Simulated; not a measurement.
# LiPt: response to strain

Aim: deform LiPt (z strained by -1.5 % at fixed volume) and compute stress, forces and field gradients with LAPW, PAW and all-electron datasets made for the crystal.

Method: DFT PBE, scalar-relativistic.

1 further run of the same task is left out (it didn't finish).

**1. The structure to begin with**

Symmetry: P-6m2, No. 187, hexagonal system. Conventional cell: a = 2.728 Å, b = 2.728 Å, c = 4.226 Å, α = 90.00°, β = 90.00°, γ = 120.00°. Around Li (site symmetry -6m2) lie 6 Pt at 2.64 Å and 6 Li at 2.73 Å. Around Pt (site symmetry -6m2) lie 6 Li at 2.64 Å and 6 Pt at 2.73 Å.

Coordinates:

```
Li Pt
1.0
     2.72800    0.00000    0.00000
    -1.36400    2.36252    0.00000
     0.00000    0.00000    4.22600
Li Pt
1 1
Direct
  0.00000 0.00000 0.50000
  0.66667 0.33333 0.00000
```

Atoms are numbered in the order of the input: Li1, Pt2.

**2. The deformed structure**

Space group P-6m2 before, P-6m2 after.

**3. LAPW, all electrons**

Contents of input.yaml:

```yaml
crystal:
  lattice:
    - [2.7486942678, 0.0, 0.0]
    - [-1.3743471338, 2.3804390632, 0.0]
    - [0.0, 0.0, 4.16261]
  atoms:
    - { symbol: Li, position: [0.0, 0.0, 0.5] }
    - { symbol: Pt, position: [0.6666666667, 0.3333333333, 0.0] }
kpoints:
  mp_grid: { grid: [17, 17, 10] }
scf:
  occupations: { method: fermi_dirac, width: 0.03 }
hamiltonian:
  xc: pbe
  pseudopotentials: { kind: all_electron, lapw: { basis_error: 0.0005 } }
output:
  forces: true
  stress: true
  eigenvalues: true
```

Launch:

```console
> dft run input.yaml --threads 1 --pin off --max-ram 2048MiB --backend cpu --events-out ev --progress --plain --runs-dir out
```

Standard output, cut to the lines that bear on the results:

```text
LAPW: plane waves up to 8.822 Å⁻¹, error target 5.0e-4 eV per atom; small_component_spin mean_spin; Li in spheres of 1.243 Å, 3 of its electrons in bands, Dirac shells []; Pt in spheres of 1.374 Å, 42 of its electrons in bands, Dirac shells []
[...]
Pseudopotentials: kind: all_electron
Pseudopotential: Li, LAPW, valence charge 3, Koelling and Harmon's equation, gaussian nucleus
Pseudopotential: Pt, LAPW, valence charge 42, Koelling and Harmon's equation, gaussian nucleus
Functional definition: PBE
[...]
Crystal: 2 atoms, lattice volume = 27.236 Å³
Basis set: ecut = 296.5322556476663 eV, 299 PW (Γ), exchange–correlation at level 2
Bands: 27, of which v1, the nominal top of the filled ones, is band 23 counted from 1 (22 counted from 0)
Symmetry: 12 space group operations
Space group: P-6m2 (ITA 187), of the structure as read, at distance tolerance 3.0e-5 Å
k-points: 198 of 2890 (time reversal used)
[...]
SCF iter   1: F=—  HF=-501164.016653 eV  |F-HF|=—  |Δ(HF+E_count)|=         —  Δρ=4.57e-2  dr2=1.07e0  ethr=2.38e-3  ⟨swp⟩=2.0  Hψ=34276  notcnv=0
[...]
the basis was enlarged: its passes take 1.3 MiB over the memory plan, 1 of 1 planned eigensolver slots
[...]
SCF iter   7: F=-501163.235962 eV  HF=-501163.235962 eV  |F-HF|=2.41e-8  |Δ(HF+E_count)|=   1.40e-6  Δρ=9.42e-6  dr2=1.45e-8  ethr=2.52e-9  ⟨swp⟩=3.0  Hψ=16337  notcnv=0
[...]
SCF converged after 7 iterations
Free energy (F): -501163.235962 eV
[...]
E sigma→0 (E₀):  -501163.234859 eV
Entropy (-TS):   -0.002205 eV (-1.103 meV/atom)
Fermi energy:    17.146454 eV
[...]
--- Forces (eV/Å), atoms counted from 1 ---
  atom   1  Li     0.00000000    -0.00000000     0.00000000
  atom   2  Pt    -0.00000000     0.00000000     0.00000000
[...]
--- Stress (GPa, compression-positive) ---
        1.875364       0.000000       0.000000
        0.000000       1.875364      -0.000000
        0.000000      -0.000000       3.457412
  P = ⅓ Tr σ = 2.4027 GPa (24.027 kbar)
--- Band table (eV; the first three rows and the last of 198) ---
[...]
```

Wall time 95 s (1 thread, shared host).

This run gives: pressure 2.40 GPa; no gap.

**4. PAW with frozen cores**

input.yaml: that of step 3 with these lines changed.

```diff
@@ -14,3 +14,3 @@
   xc: pbe
-  pseudopotentials: { kind: all_electron, lapw: { basis_error: 0.0005 } }
+  pseudopotentials: { kind: paw }
 output:
@@ -19 +19,2 @@
   eigenvalues: true
+  efg: { contact_densities: true }
```

Launch:

```console
> dft run input.yaml --threads 1 --pin off --max-ram 2048MiB --backend cpu --events-out ev --progress --plain --runs-dir out
```

Standard output, cut to the lines that bear on the results:

```text
Pt: output.efg is read without spin–orbit coupling, which moves field gradients at and beside such atoms by some per cent and up to a factor of two; PAW files take it under magnetization.noncollinear and magnetization.spin_orbit
[...]
Pseudopotentials: kind: paw
Pseudopotential: Li, paw, valence charge 3, recommended cutoff 420 eV (normal)
Pseudopotential: Pt, paw, valence charge 18, recommended cutoff 420 eV (normal)
[... 1 set-up line as earlier in the session ...]
[...]
Crystal: 2 atoms, lattice volume = 27.236 Å³
Basis set: ecut = 420 eV, 535 PW (Γ), exchange–correlation on 40×40×60 points (8 copies of the dense FFT grid, shifted against one another)
Bands: 15, of which v1, the nominal top of the filled ones, is band 11 counted from 1 (10 counted from 0)
[... 2 set-up lines as earlier in the session ...]
[...]
--- Forces (eV/Å), atoms counted from 1 ---
  atom   1  Li     0.00000000    -0.00000000     0.00000000
  atom   2  Pt    -0.00000000     0.00000000     0.00000000
[...]
--- Stress (GPa, compression-positive) ---
        1.910388       0.000000       0.000000
        0.000000       1.910388      -0.000000
        0.000000      -0.000000       3.442178
  P = ⅓ Tr σ = 2.4210 GPa (24.210 kbar)
--- PAW observables at the nuclei: V_zz in 10²¹ V/m², potentials from the cell's mean, atoms counted from 1 ---
  atom   1  Li V_zz =    -0.227579   η = 0.0000   by run symmetry: allowed
            electrostatic potential = -178.610589 V   contact ρ = 94.817430 e/Å³
  atom   2  Pt V_zz =   +21.323672   η = 0.0000   by run symmetry: allowed
            electrostatic potential = -16117.548432 V   contact ρ = 12084603.391484 e/Å³
--- Band table (eV; the first three rows and the last of 198) ---
  k-point 0: bands = ["-84.1616", "-38.2648", "-38.2648", "-38.2355", "-31.5059", "5.8932", "9.4294", "10.8254", "10.8254", "13.1405", "13.1405", "14.5987", "21.6525", "29.8498", "30.5953"]
[...]
```

It took 12 s on 1 thread, shared host.

In short: pressure 2.42 GPa; no gap; Vzz Li1 -0.23 (η = 0.00), Pt2 21.32 (η = 0.00) (10²¹ V/m²).

**5. Datasets made for this crystal**

input.yaml: that of step 4 with these lines changed.

```diff
@@ -14,3 +14,3 @@
   xc: pbe
-  pseudopotentials: { kind: paw }
+  pseudopotentials: { kind: all_electron, datasets: crystal }
 output:
```

Launch:

```console
> dft run input.yaml --threads 1 --pin off --max-ram 2048MiB --backend cpu --events-out ev --progress --plain --runs-dir out
```

Standard output, cut to the lines that bear on the results:

```text
[...]
Pt: output.efg is read without spin–orbit coupling, which moves field gradients at and beside such atoms by some per cent and up to a factor of two; PAW files take it under magnetization.noncollinear and magnetization.spin_orbit
[...]
[... 1 set-up line as earlier in the session ...]
Pseudopotential: Li, paw, valence charge 3, recommended cutoff 260 eV (normal), Koelling and Harmon's equation, gaussian nucleus
Pseudopotential: Pt, paw, valence charge 18, recommended cutoff 260 eV (normal), Koelling and Harmon's equation, gaussian nucleus
[... 1 set-up line as earlier in the session ...]
[...]
Crystal: 2 atoms, lattice volume = 27.236 Å³
Basis set: ecut = 260 eV, 263 PW (Γ), exchange–correlation on 30×30×48 points (8 copies of the dense FFT grid, shifted against one another)
Bands: 15, of which v1, the nominal top of the filled ones, is band 11 counted from 1 (10 counted from 0)
[... 1 set-up line as earlier in the session ...]
[...]
--- Forces (eV/Å), atoms counted from 1 ---
  atom   1  Li     0.00000000     0.00000000     0.00000000
  atom   2  Pt     0.00000000     0.00000000     0.00000000
[...]
--- Stress (GPa, compression-positive) ---
        1.879415       0.000000       0.000000
        0.000000       1.879415      -0.000000
        0.000000      -0.000000       3.455808
  P = ⅓ Tr σ = 2.4049 GPa (24.049 kbar)
--- PAW observables at the nuclei: V_zz in 10²¹ V/m², potentials from the cell's mean, atoms counted from 1 ---
  atom   1  Li V_zz =    -0.208950   η = 0.0000   by run symmetry: allowed
            electrostatic potential = -178.609192 V   contact ρ = 94.824812 e/Å³
  atom   2  Pt V_zz =   +22.004777   η = 0.0000   by run symmetry: allowed
            electrostatic potential = -16117.631677 V   contact ρ = 12077672.787116 e/Å³
--- Band table (eV; the first three rows and the last of 198) ---
  k-point 0: bands = ["-81.2061", "-35.3030", "-35.3030", "-35.2856", "-28.5462", "8.8465", "12.3825", "13.7833", "13.7833", "16.0930", "16.0930", "17.5515", "24.6033"]
[...]
```

It took 46 s on 1 thread, shared host.

Read from it: pressure 2.40 GPa; no gap; Vzz Li1 -0.21 (η = 0.00), Pt2 22.00 (η = 0.00) (10²¹ V/m²).

**6. Side by side**

Stress (GPa, compression positive):

| method | xx | yy | zz | yz | xz | xy |
| --- | --- | --- | --- | --- | --- | --- |
| LAPW | 1.88 | 1.88 | 3.46 | 0.00 | 0.00 | 0.00 |
| PAW | 1.91 | 1.91 | 3.44 | 0.00 | 0.00 | 0.00 |
| crystal datasets | 1.88 | 1.88 | 3.46 | 0.00 | 0.00 | 0.00 |

| method | pressure (GPa) | Vzz Li1 (10²¹ V/m²) | Vzz Pt2 (10²¹ V/m²) | SCF cycles, all passes | time |
| --- | --- | --- | --- | --- | --- |
| LAPW | 2.40 | – | – | 7 | 95 s |
| PAW | 2.42 | -0.23 | 21.32 | 6 | 12 s |
| crystal datasets | 2.40 | -0.21 | 22.00 | 9 | 46 s |

**7. Outcome**

| quantity | value |
| --- | --- |
| pressure | LAPW 2.40, PAW 2.42, crystal datasets 2.40 GPa |
| largest shear or deviatoric stress (LAPW) | 1.05 GPa |

The largest part of the stress beyond the pressure is 1.05 GPa in size, in the zz component; the atoms are carried along and not relaxed. No run of the undeformed cell stands beside it, so the pressure holds what the given cell had before the change. PAW: stress within 0.04 GPa of LAPW. Crystal datasets: stress within 0.01 GPa of LAPW. Spin-orbit coupling is left out, though the cell holds Pt; in elements this heavy it can shift bands and gaps by tenths of an eV.
